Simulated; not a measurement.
# GaH₃+ (doublet): correlated methods under varied settings at distance Ga1–H3 = 1.532 Å

Aim: run GaH₃+ (doublet) at one geometry under a spread of methods and options, and see what each costs and gives.

Method: the settings change from run to run; program: unnamed code, Gaussian basis.

21 further runs of the same task are left out: 10 for a known fault of the program, 6 that didn't finish, 5 set aside as unsound or not needed.

### Step 1. What is computed

The geometry derives from a PBE0/def2-TZVP stationary point (not a proven minimum). One bond is set to the value named and the two fragments are kept rigid. No spin-orbit coupling is included. The filled d shell of Ga may be among the frozen orbitals whatever the setting's name suggests; the logs give the count.

4 atoms, charge 1, spin multiplicity 2.

Atoms are counted from 1 here; the program's logs count them from 0.

Bond lengths: Ga1–H3 1.532 Å, Ga1–H4 1.532 Å. Angles: H3–Ga1–H4 170.9°.

### Step 2. CASSCF(3,3)/6-31G

Contents of in.yaml:

```yaml
crystal:
  periodic: [false, false, false]
  atoms:
    - {symbol: Ga, position_ang: [0.000000, 0.025333, 0.000000]}
    - {symbol: H, position_ang: [0.000000, -2.047258, 0.000000]}
    - {symbol: H, position_ang: [0.000000, 0.147438, -1.527170]}
    - {symbol: H, position_ang: [0.000000, 0.147438, 1.527170]}
basis:
  gaussian: {orbitals: 6-31G}
total_charge: 1
magnetization: {spin_polarized: false, initial_magnetization: 1}
correlation: {active_space: {window: {electrons: 3, orbitals: 3}}}
```

Started as:

```sh
dft run in.yaml --threads 1 --pin off --events-out ev --progress --plain --max-ram 2393MiB
```

The log of the run:

```text
Functional definition: HF
  name "HF"
  cite "Fock, Z. Phys. 61, 126 (1930) doi:10.1007/BF01340294"
  parent pbe
  exchange = exact_x
  correlation = 0
349 factors; integrals over basis functions are off by at most 6.5e-4 eV
mean field evaluation 1: about -52361.4745 eV, gradient 8.1e0 eV
mean field evaluation 2: about -52361.4992 eV, gradient 8.2e0 eV
mean field evaluation 4: about -52362.3186 eV, gradient 5.3e-1 eV
mean field evaluation 8: about -52362.3211 eV, gradient 1.1e-4 eV
mean field -52362.32107581 eV, -1924.2798070802 hartree, gradient 5.6e-6 eV, S^2 0.750000; 0 other end points of the search recorded, 0 dependent functions left out
reference -52362.32107581 eV, -1924.2798070802 hartree; 17, 16 occupied and 18, 19 virtual orbitals, 349 factors
state -52362.76761059 eV, -1924.2962169307 hartree
Total energy: -52362.76761059 eV, -1924.2962169307 hartree
```

It took 1.1 s on 1 thread of Arm Neoverse V1, shared host.

From the report: 9 determinants; active occupations 1.97, 1.00, 0.03.

### Step 3. CASCI(1,2)/6-31G

Edit in.yaml of step 2 so:

```diff
@@ -11,2 +11,2 @@
 magnetization: {spin_polarized: false, initial_magnetization: 1}
-correlation: {active_space: {window: {electrons: 3, orbitals: 3}}}
+correlation: {active_space: {window: {electrons: 1, orbitals: 2}, fixed_orbitals: true}}
```

Launched as before.

The log of the run:

```text
Functional definition: HF
  name "HF"
  cite "Fock, Z. Phys. 61, 126 (1930) doi:10.1007/BF01340294"
  parent pbe
  exchange = exact_x
  correlation = 0
349 factors; integrals over basis functions are off by at most 6.5e-4 eV
mean field evaluation 1: about -52361.4745 eV, gradient 8.1e0 eV
mean field evaluation 2: about -52361.4992 eV, gradient 8.2e0 eV
mean field evaluation 4: about -52362.3186 eV, gradient 5.3e-1 eV
mean field evaluation 8: about -52362.3211 eV, gradient 1.1e-4 eV
mean field -52362.32107581 eV, -1924.2798070802 hartree, gradient 5.6e-6 eV, S^2 0.750000; 0 other end points of the search recorded, 0 dependent functions left out
reference -52362.32107581 eV, -1924.2798070802 hartree; 17, 16 occupied and 18, 19 virtual orbitals, 349 factors
state -52362.32107581 eV, -1924.2798070802 hartree
Total energy: -52362.32107581 eV, -1924.2798070802 hartree
```

Run time: 0.3 s. Hardware: 1 thread of Arm Neoverse V1, shared host.

From the report: 1 determinant; active occupations 1.00, 0.00. With so small a space the active step adds no correlation: the energy is the mean field's.

### Step 4. CCSD(T) on UHF/6-31G

Edit in.yaml of step 3 so:

```diff
@@ -10,3 +10,5 @@
 total_charge: 1
-magnetization: {spin_polarized: false, initial_magnetization: 1}
-correlation: {active_space: {window: {electrons: 1, orbitals: 2}, fixed_orbitals: true}}
+magnetization: {spin_polarized: true, initial_magnetization: 1}
+hamiltonian: {pseudopotentials: {relativity: scalar}}
+correlation: {method: ccsd_t, electrons: outside_noble_gas}
+scf: {lower_state_search: off}
```

Same command.

The log of the run (excerpt; [...] marks lines left out):

```text
Functional definition: HF
  name "HF"
  cite "Fock, Z. Phys. 61, 126 (1930) doi:10.1007/BF01340294"
  parent pbe
[...]
352 factors; integrals over basis functions are off by at most 6.2e-4 eV
[...]
mean field -52776.71406950 eV, -1939.5084687126 hartree, gradient 8.3e-6 eV, S^2 0.752489; 0 other end points of the search recorded, 0 dependent functions left out
14 core orbitals not correlated: weight in the atoms' cores, before any rotation towards them, 0.991 or more for the frozen orbitals, at most 0.003 for the correlated occupied ones
reference -52776.71406950 eV, -1939.5084687126 hartree; 3, 2 occupied and 18, 19 virtual orbitals, 352 factors
second order -0.85303206 eV of doubles, -0.00000000 eV of singles
cycle   1  -1.08820980 eV  change   -2.4e-1 eV  update   4.5e-2
[...]
cycle  10  -1.23711846 eV  change   -2.7e-6 eV  update   2.7e-6
perturbative correction -0.01267914 eV, -0.0004659499 hartree
Total energy: -52777.96386710 eV, -1939.5543979272 hartree
Relativity: scalar
Checks for a lower state left out: stability, starts, cluster_reference, orbital_swaps, neighbouring_geometries, increment
```

It took 0.48 s on 1 thread of Arm Neoverse V1, shared host.

From the report: ⟨S²⟩ of the determinant 0.752 (pure doublet: 0.75); correlation -1.2498 eV; T1 0.013; largest double amplitude 0.07.

### Step 5. MP2 on UHF/cc-pVDZ

Edit in.yaml of step 4 so:

```diff
@@ -8,7 +8,6 @@
 basis:
-  gaussian: {orbitals: 6-31G}
+  gaussian: {orbitals: cc-pVDZ}
 total_charge: 1
 magnetization: {spin_polarized: true, initial_magnetization: 1}
-hamiltonian: {pseudopotentials: {relativity: scalar}}
-correlation: {method: ccsd_t, electrons: outside_noble_gas}
-scf: {lower_state_search: off}
+correlation: {method: mp2, electrons: all}
+output: {forces: true}
```

Launched as before.

The log of the run (excerpt; [...] marks lines left out):

```text
Functional definition: HF
  name "HF"
  cite "Fock, Z. Phys. 61, 126 (1930) doi:10.1007/BF01340294"
  parent pbe
[...]
450 factors; integrals over basis functions are off by at most 1.4e-3 eV
[...]
mean field -52370.64568310 eV, -1924.5857307553 hartree, gradient 2.9e-6 eV, S^2 0.752727; 0 other end points of the search recorded, 0 dependent functions left out
reference -52370.64568310 eV, -1924.5857307553 hartree; 17, 16 occupied and 25, 26 virtual orbitals, 450 factors
second order -2.11915753 eV of doubles, -0.00000000 eV of singles
[...]
Total energy: -52372.76484063 eV, -1924.6636083582 hartree
Atom 0 at     0.000000     0.025333     0.000000 Å, force     0.000000     0.176817    -0.000000 eV/Å
Atom 1 at     0.000000    -2.047258     0.000000 Å, force     0.000000    -0.179534    -0.000000 eV/Å
Atom 2 at     0.000000     0.147438    -1.527170 Å, force    -0.000000     0.001359     0.110782 eV/Å
Atom 3 at     0.000000     0.147438     1.527170 Å, force    -0.000000     0.001359    -0.110782 eV/Å
Dipole moment:    -0.000000    -0.197689     0.000000 e Å
```

Run time: 1.2 s. Hardware: 1 thread of Arm Neoverse V1, shared host.

From the report: ⟨S²⟩ of the determinant 0.753 (pure doublet: 0.75).

### Step 6. MRCISD+Q(3,7)/def2-mTZVP

Edit in.yaml of step 5 so:

```diff
@@ -8,6 +8,6 @@
 basis:
-  gaussian: {orbitals: cc-pVDZ}
+  gaussian: {orbitals: def2-mTZVP}
 total_charge: 1
-magnetization: {spin_polarized: true, initial_magnetization: 1}
-correlation: {method: mp2, electrons: all}
-output: {forces: true}
+magnetization: {spin_polarized: false, initial_magnetization: 1}
+hamiltonian: {pseudopotentials: {relativity: scalar}}
+correlation: {method: fic_mrcisd_q, electrons: outside_noble_gas, active_space: {window: {electrons: 3, orbitals: 7}}}
```

Same command.

The log of the run (excerpt; [...] marks lines left out):

```text
Functional definition: HF
  name "HF"
  cite "Fock, Z. Phys. 61, 126 (1930) doi:10.1007/BF01340294"
  parent pbe
[...]
440 factors; integrals over basis functions are off by at most 6.9e-4 eV
[...]
mean field -52781.66695241 eV, -1939.6904838021 hartree, gradient 1.0e-6 eV, S^2 0.750000; 0 other end points of the search recorded, 0 dependent functions left out
reference -52781.66695241 eV, -1939.6904838021 hartree; 17, 16 occupied and 28, 29 virtual orbitals, 440 factors
state -52782.33910089 eV, -1939.7151848034 hartree
contracted CI cycle   1: correlation 0.00000000 eV, 0.0000000000 hartree, residual 6.56e0 eV
contracted CI cycle   2: correlation -0.84016876 eV, -0.0308756324 hartree, residual 1.97e0 eV
contracted CI cycle   3: correlation -0.91312949 eV, -0.0335568898 hartree, residual 8.28e-1 eV
[...]
contracted CI cycle   5: correlation -0.92873503 eV, -0.0341303829 hartree, residual 1.74e-1 eV
contracted CI cycle   6: correlation -0.92914398 eV, -0.0341454115 hartree, residual 6.96e-2 eV
contracted CI cycle   7: correlation -0.92921301 eV, -0.0341479481 hartree, residual 2.58e-2 eV
contracted CI cycle   8: correlation -0.92922227 eV, -0.0341482885 hartree, residual 1.11e-2 eV
contracted CI cycle   9: correlation -0.92922421 eV, -0.0341483598 hartree, residual 4.78e-3 eV
contracted CI cycle  10: correlation -0.92922452 eV, -0.0341483712 hartree, residual 1.67e-3 eV
contracted CI cycle  11: correlation -0.92922456 eV, -0.0341483728 hartree, residual 6.29e-4 eV
state -52782.33542332 eV, -1939.7150496550 hartree; corrected -52783.29356603 eV, -1939.7502607501 hartree
state -52782.33910089 eV, -1939.7151848034 hartree; corrected -52783.29621975 eV, -1939.7503582728 hartree
the orbitals are reached from a further start. From the first start the search ends at -52782.33539177 eV, -1939.7150484956 hartree
Total energy: -52783.29621975 eV, -1939.7503582728 hartree
Relativity: scalar
```

Run time: 6 s. Hardware: 1 thread of Arm Neoverse V1, shared host.

From the report: 96 determinants; active occupations 1.96, 1.00, 0.02, 0.01, 0.00, 0.00, 0.00.

### Step 7. CCSD/def2-TZVP

Contents of in.yaml:

```yaml
crystal:
  periodic: [false, false, false]
  atoms:
    - {symbol: Ga, position_ang: [0.000000, 0.025333, 0.000000]}
    - {symbol: H, position_ang: [0.000000, -2.047258, 0.000000]}
    - {symbol: H, position_ang: [0.000000, 0.147438, -1.527170]}
    - {symbol: H, position_ang: [0.000000, 0.147438, 1.527170]}
basis:
  gaussian: {orbitals: def2-TZVP}
total_charge: 1
magnetization: {spin_polarized: true, initial_magnetization: 1}
hamiltonian: {xc: {name: PBE}}
correlation: {method: ccsd, electrons: valence}
scf: {omitted_lower_state_checks: [cluster_reference]}
output: {forces: true}
```

Same command.

The log of the run (excerpt; [...] marks lines left out):

```text
Functional definition: PBE
  name "PBE"
  cite "Perdew, Burke & Ernzerhof, Phys. Rev. Lett. 77, 3865 (1996) doi:10.1103/PhysRevLett.77.3865"
  parent pbe
[...]
470 factors; integrals over basis functions are off by at most 1.9e-3 eV
[...]
mean field -52407.57760836 eV, -1925.9429539751 hartree, gradient 1.6e-6 eV, S^2 0.751694; 1 other end points of the search recorded, 0 dependent functions left out
9 core orbitals not correlated: weight in the atoms' cores, before any rotation towards them, 1.000 or more for the frozen orbitals, at most 0.000 for the correlated occupied ones
reference -52370.71211296 eV, -1924.5881720077 hartree; 8, 7 occupied and 49, 50 virtual orbitals, 470 factors
second order -6.20594407 eV of doubles, -0.68990126 eV of singles
cycle   1  -6.08845581 eV  change    7.6e-1 eV  update   9.0e-2
[...]
cycle  11  -6.52002806 eV  change   -5.4e-6 eV  update   1.8e-6
[...]
Total energy: -52377.23214102 eV, -1924.8277786194 hartree
Atom 0 at     0.000000     0.025333     0.000000 Å, force    -0.000000     0.081585    -0.000000 eV/Å
Atom 1 at     0.000000    -2.047258     0.000000 Å, force     0.000000    -0.073656    -0.000000 eV/Å
Atom 2 at     0.000000     0.147438    -1.527170 Å, force     0.000000    -0.003964     0.019429 eV/Å
Atom 3 at     0.000000     0.147438     1.527170 Å, force    -0.000000    -0.003964    -0.019429 eV/Å
Dipole moment:     0.000000    -0.200109     0.000000 e Å
Checks for a lower state left out: cluster_reference
```

It took 12 s on 1 thread of Arm Neoverse V1, shared host; peak memory 0.25 GiB.

From the report: ⟨S²⟩ of the determinant 0.752 (pure doublet: 0.75); correlation -6.5200 eV; T1 0.022; largest double amplitude 0.06. The orbitals are Kohn-Sham ones, so correlation energy and T1 don't compare with those on Hartree-Fock orbitals.

### Step 8. The runs in one table

```csv
level,correlated,functions,energy (eV),time
"CASSCF(3,3)/6-31G",,35,-52362.7676,1.1 s
"CASCI(1,2)/6-31G",,35,-52362.3211,0.3 s
CCSD(T) on UHF/6-31G (relativity set),outside noble gas,35,-52777.9639,0.48 s
MP2 on UHF/cc-pVDZ,all,42,-52372.7648,1.2 s
"MRCISD+Q(3,7)/def2-mTZVP (relativity set)",outside noble gas,45,-52783.2962,6 s
CCSD/def2-TZVP (on PBE orbitals),valence,66,-52377.2321,12 s
```

### Step 9. Results

| quantity | value |
| --- | --- |
| runs | 6 |
| quickest | CASCI(1,2)/6-31G, 0.3 s |
| slowest | CCSD/def2-TZVP (on PBE orbitals), 12 s |

**Reading.** Total energies in different bases, with other cores or another treatment of relativity can't be set against each other. CCSD/def2-TZVP (on PBE orbitals) took 38 times as long as CASCI(1,2)/6-31G; the jobs differ in more than the method.
